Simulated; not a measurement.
# Ag: relaxing cell and atoms and phonons, part 2 of 2

Aim: for Ag, 2 runs in a chain (relaxing cell and atoms and phonons).

DFT PBE, scalar-relativistic, plane waves, PAW. The steps go on from the part before.

### 3 Phonons

It takes the final geometry of step 2.

input.yaml

```yaml
crystal:
  lattice:
    - [0.0, 2.0741443033, 2.0741443033]
    - [2.0741443033, 0.0, 2.0741443033]
    - [2.0741443033, 2.0741443033, 0.0]
  atoms:
    - { symbol: Ag, position: [0.0, 0.0, 0.0] }
scf:
  occupations: { method: gaussian, width: 0.1 }
output: {}
hamiltonian:
  xc: pbe
  pseudopotentials: { kind: paw, paw: { folder: soft_1 } }
phonons:
  thermal_expansion: {}
  temperatures: { t_max: 800.0, t_step: 50.0 }
  method: dfpt
  qmesh: [4, 4, 4]
kpoints:
  mp_grid: { grid: [20, 20, 20] }
```

Run with:

```sh
$ dft run input.yaml --threads 8 --pin off --max-ram 16384MiB --backend cpu --events-out ev --progress --plain --runs-dir out
```

Log:

```text
Warning: RAYON_NUM_THREADS=8 ignored (pool sized by the plan → 8); use --threads N
Engine: dft, x86_64-unknown-linux-gnu
Pseudopotentials: kind: paw
Pseudopotential: Ag, paw, valence charge 19, recommended cutoff 420 eV (normal), <dir>
Functional definition: PBE
  parameter kappa = 0.804
  parameter beta = 0.06672455060314922
  exchange = pbe_x(kappa = kappa, mu = beta*pi^2/3)
  correlation = pbe_c(beta = beta)
Crystal: 1 atoms, lattice volume = 17.846 Å³
Basis set: ecut = 487.2 eV, 411 PW (Γ), exchange–correlation on 48×48×48 points (8 copies of the dense FFT grid, shifted against one another)
Bands: 14, of which v1, the nominal top of the filled ones, is band 10 counted from 1 (9 counted from 0)
Symmetry: 48 space group operations
Space group: Fm-3m (ITA 225), of the structure as read, at distance tolerance 2.6e-5 Å
k-points: 256 of 8000
Non-local potential: Ag, projectors of the file, l = 0: 3, l = 1: 2, l = 2: 2, l = 3: 1
PAW form: soft (Blöchl's): semilocal exchange-correlation on the pseudo side does not see the compensation charge
PAW one-centre angular grid: Ag, 590 points (default); XC on 64 Gauss nodes
Initial density: superposition of atomic densities (chi_scale 0.1, normalization cell)
Initial wavefunctions: pseudopotential atomic-orbital guess
Functional: x = pbe(κ = 0.804, μ = 0.2195149727645171), c = pbe(β = 0.06672455060314922)
SCF iter   1: F=—  HF=-7590.849272 eV  |F-HF|=—  |Δ(HF+E_count)|=         —  Δρ=6.65e-2  dr2=8.61e-1  ethr=3.10e-3  ⟨swp⟩=4.8  Hψ=17926  notcnv=0
preconditioner: auto → none  [metal: Δε(μ)=0.058 eV  Ē_g=15.237 eV  σ=0.100 eV  W_gap=0.30  n_scr=8 (ndim 8)  ℏωp=29.2 eV  f_vac=0.000  D(μ)=0.24/eV (n_scr^D=0)  sad-step TF]
SCF iter   2: F=—  HF=-7590.645200 eV  |F-HF|=—  |Δ(HF+E_count)|=   2.04e-1  Δρ=2.32e-2  dr2=1.07e-1  ethr=3.10e-3  ⟨swp⟩=2.6  Hψ=7246  notcnv=0  defer=102
SCF iter   3: F=—  HF=-7590.617931 eV  |F-HF|=—  |Δ(HF+E_count)|=   2.73e-2  Δρ=5.76e-3  dr2=4.21e-3  ethr=5.61e-4  ⟨swp⟩=2.7  Hψ=5616  notcnv=0  defer=102
SCF iter   4: F=—  HF=-7590.618734 eV  |F-HF|=—  |Δ(HF+E_count)|=   8.03e-4  Δρ=1.43e-3  dr2=2.82e-4  ethr=2.21e-5  ⟨swp⟩=2.8  Hψ=6841  notcnv=0  defer=102
SCF iter   5: F=—  HF=-7590.618732 eV  |F-HF|=—  |Δ(HF+E_count)|=   2.54e-6  Δρ=4.82e-5  dr2=1.04e-7  ethr=1.49e-6  ⟨swp⟩=2.6  Hψ=5776  notcnv=0  defer=102
SCF iter   6: F=—  HF=-7590.618734 eV  |F-HF|=—  |Δ(HF+E_count)|=   2.61e-6  Δρ=8.54e-6  dr2=1.23e-8  ethr=5.50e-10  ⟨swp⟩=2.0  Hψ=5183  notcnv=0  defer=102
SCF iter   7: F=—  HF=-7590.618734 eV  |F-HF|=—  |Δ(HF+E_count)|=   1.17e-9  Δρ=5.86e-7  dr2=6.43e-11  ethr=6.47e-11  ⟨swp⟩=2.3  Hψ=4803  notcnv=0  defer=102
SCF iter   8: F=-7590.618734 eV  HF=-7590.618734 eV  |F-HF|=9.09e-13  |Δ(HF+E_count)|=  1.46e-11  Δρ=1.65e-8  dr2=2.87e-14  ethr=1.00e-12  ⟨swp⟩=5.0  Hψ=13219  notcnv=0
SCF 1 converged in 8 iterations: F = -7590.618734 eV  dr2 = 2.87e-14
relax step   1: F+E_penalty+E_count = -7590.61873441 eV  Δ(F+E_penalty+E_count) = +0.000e0 eV  max|allowed force component| = 0.000e0 eV/Å  Δτ_max = 0.0000 Å  (8 SCF iters, accepted)
NSCF: frozen V_eff on 256 k-points
the search or the solves at the SCF's close seem to have found levels that the self-consistency loop had missed (the run counts 2). By its estimate they hold under 1e-12 electrons; where the run keeps them, the occupations were computed again with them
SCF converged after 8 iterations
Free energy (F): -7590.618734 eV
Harris-Foulkes:  -7590.618734 eV  (|F-HF|=9.09e-13)
Internal energy: -7590.617780 eV  (E = F + TS)
E sigma→0 (E₀):  -7590.618257 eV
Entropy (-TS):   -0.000954 eV (-0.954 meV/atom)
Fermi energy:    16.237508 eV
--- Per-component energies (eV) ---
  E_band       = -253.008088
  E_kinetic    = 467.406185
  E_local      = -2154.646129  (includes V_loc(G=0)·N_el)
  E_nonlocal   = 31.707218
  E_hartree    = 1051.887456
  E_xc         = -158.880304
  E_vxc        = -201.078056  (∫ρ·V_xc dr)
  E_paw        = -3955.418540  (= ΣΔE_a)
  E_vpaw       = -500.172387  (= ΣTr[D̂ρ^β])
  E_aug_tail   = 0.000162  (compensation charges beyond the density's cutoff)
  E_ewald      = -2872.673828
  E_smearing   = -0.000954  (= −TS)
  E_closure    = 0.000000  (closes the sum)
  Σ components = -7590.618734   (vs F -7590.618734, Δ=0.00e0)
--- Forces (eV/Å), atoms counted from 1 ---
  atom   1  Ag     0.00000000     0.00000000    -0.00000000
  max |Σ_I F_I| component: 6.16e-32 eV/Å
--- Stress (GPa, compression-positive) ---
       -0.026635       0.000000       0.000000
       -0.000000      -0.026635       0.000000
       -0.000000       0.000000      -0.026635
  P = ⅓ Tr σ = -0.0266 GPa (-0.266 kbar)
--- Band table (eV; the first three rows and the last of 256) ---
  k-point 0: bands = ["-75.6177", "-39.0152", "-39.0152", "-39.0152", "8.7858", "11.6138", "11.6138", "11.6138", "12.5717", "12.5717", "32.0374", "35.3338", "35.3338", "35.3338"]
  k-point 1: bands = ["-75.6174", "-39.0185", "-39.0157", "-39.0157", "8.8616", "11.5969", "11.6343", "11.6343", "12.5639", "12.5639", "32.0458", "34.6521", "35.3568", "35.3568"]
  k-point 2: bands = ["-75.6164", "-39.0283", "-39.0172", "-39.0172", "9.0826", "11.5556", "11.6894", "11.6894", "12.5469", "12.5469", "31.8649", "33.4153", "35.4118", "35.4118"]
  k-point 255: bands = ["-75.5995", "-39.1067", "-39.1067", "-39.0687", "10.8028", "11.3685", "11.3685", "12.5848", "13.5031", "22.0203", "22.0203", "22.9120", "24.1747", "38.3053"]
── thermal expansion: 3 new cells, 3 in all ──
thermal expansion: relaxation of cell 2
thermal expansion: relaxation of cell 3
── thermal expansion: 2 new cells, 5 in all ──
thermal expansion: relaxation of cell 4
thermal expansion: lower-state search of cell 4
thermal expansion: electrons of cell 4
thermal expansion: phonons of cell 4
thermal expansion: relaxation of cell 5
thermal expansion: electrons of cell 1
thermal expansion: electrons of cell 2
thermal expansion: electrons of cell 3
thermal expansion: electrons of cell 5
thermal expansion: phonons of cell 5
── thermal expansion: 7 new cells, 12 in all ──
thermal expansion: relaxation of cell 6
thermal expansion: relaxation of cell 7
thermal expansion: relaxation of cell 8
thermal expansion: relaxation of cell 9
thermal expansion: relaxation of cell 10
thermal expansion: relaxation of cell 11
thermal expansion: relaxation of cell 12
thermal expansion: electrons of cell 6
thermal expansion: electrons of cell 7
thermal expansion: electrons of cell 8
thermal expansion: electrons of cell 9
thermal expansion: electrons of cell 10
thermal expansion: electrons of cell 11
thermal expansion: electrons of cell 12
thermal expansion: phonons of cell 6
thermal expansion: phonons of cell 7
thermal expansion: phonons of cell 8
thermal expansion: phonons of cell 9
--- Relaxed structure (1 steps of the walk, 1 accepted, 0 SCFs on fresh bases) ---
  F+E_penalty+E_count = -7590.61873441 eV   max|allowed force component| = 0.000e0 eV/Å
  atoms:
    - { symbol: Ag, position: [0.0, 0.0, 0.0] }
--- Thermal expansion: 12 cells in 3 rounds, 0 GPa ---
  no lower state was reached at cell 4
  without vibrations: a 2.93296, b 2.93296, c 2.93296 Å, V 17.8404 Å³, B 91.90 GPa
  at 0 K: a 2.93770, b 2.93770, c 2.93770 Å, V 17.9269 Å³, B 90.04 GPa
  zero-point expansion: a +0.161, b +0.161, c +0.161, V +0.485 %
      T/K        a/Å        b/Å        c/Å       V/Å³ | expansion of a, b, c, V (1e-6/K)   | that of V in the mean from 25 °C | C_P, C_V (J/mol K of the cell) | B_T, B_S (GPa)
     0.00    2.93770    2.93770    2.93770    17.9269 |    0.00    0.00    0.00    0.00 |   54.14 |     0.000     0.000 |    90.04    90.04
   100.00    2.94062    2.94062    2.94062    17.9805 |   18.65   18.65   18.65   55.95 |   66.62 |    21.192    20.895 |    87.64    88.89
   200.00    2.94682    2.94682    2.94682    18.0944 |   22.65   22.65   22.65   67.94 |   70.83 |    24.810    23.970 |    83.58    86.51
   298.15    2.95368    2.95368    2.95368    18.2211 |   24.67   24.67   24.67   74.00 |       - |    26.073    24.651 |    79.37    83.94
   350.00    2.95753    2.95753    2.95753    18.2925 |   25.66   25.66   25.66   76.97 |   75.63 |    26.587    24.826 |    77.07    82.53
   450.00    2.96543    2.96543    2.96543    18.4394 |   27.68   27.68   27.68   83.04 |   78.89 |    27.538    25.040 |    72.48    79.71
   550.00    2.97398    2.97398    2.97398    18.5995 |   30.02   30.02   30.02   90.05 |   82.46 |    28.562    25.181 |    67.68    76.77
   650.00    2.98333    2.98333    2.98333    18.7754 |   32.85   32.85   32.85   98.54 |   86.46 |    29.758    25.290 |    62.61    73.67
   750.00    2.99366    2.99366    2.99366    18.9710 |   36.41   36.41   36.41  109.22 |   91.09 |    31.232    25.383 |    57.23    70.42
   800.00    2.99927    2.99927    2.99927    19.0779 |   38.57   38.57   38.57  115.72 |   93.70 |    32.121    25.426 |    54.40    68.72
  the static fit leaves 0.005 meV an atom of the energies and, of the stresses, 0.002 GPa of each cell's largest along a strain (root mean squares over the cells), whose Pulay part it has at -0.037 GPa
  vibrations' free energy: its fit leaves 0.0003 meV an atom at the most
  the electrons' free energy at temperature is in it; its fit leaves 0.0014 meV an atom at the most
  free energies summed between the sampled wave vectors
  estimated error of the fitted expansion in any direction: up to 0.066e-6/K, at 650 K (an estimate, not a bound: it was exceeded on models of known expansion)
  by sums over the sampled wave vectors an expansion of the volume parts by up to 4.21e-6/K
  by a static energy of one degree less an expansion of the volume parts by up to 0.74e-6/K
```

It took 12 min on 8 threads of Intel Xeon Platinum 8488C (Sapphire Rapids), shared host; peak memory 4.8 GiB.

### 4 The runs side by side

The summary covers parts 1 to 2.

```
step  volume (Å³/atom)  pressure (GPa)  energy (eV)  gap on the mesh (eV)   time
   2             17.85             0.0    -7590.617                  0.00  3.2 s
```

```
                           quantity                                                                      value
relaxed cell, step 2 (conventional)  a = 4.148 Å, b = 4.148 Å, c = 4.148 Å, α = 90.00°, β = 90.00°, γ = 90.00°
```

In words: Measured lattice constant a of Ag: 4.085 Å (quoted in “Polycyclic aromatic chains on metals and insulating layers by repetitive [3+2] cycloadditions”, 2020, pmc:7083871). This calculation gives 4.148 Å (+1.5 %). 3 values of this kind are on record in papers (4.085 to 4.086 Å); this one was drawn at random among those near their median. That is the cell relaxed with PBE, without thermal expansion or zero-point motion.
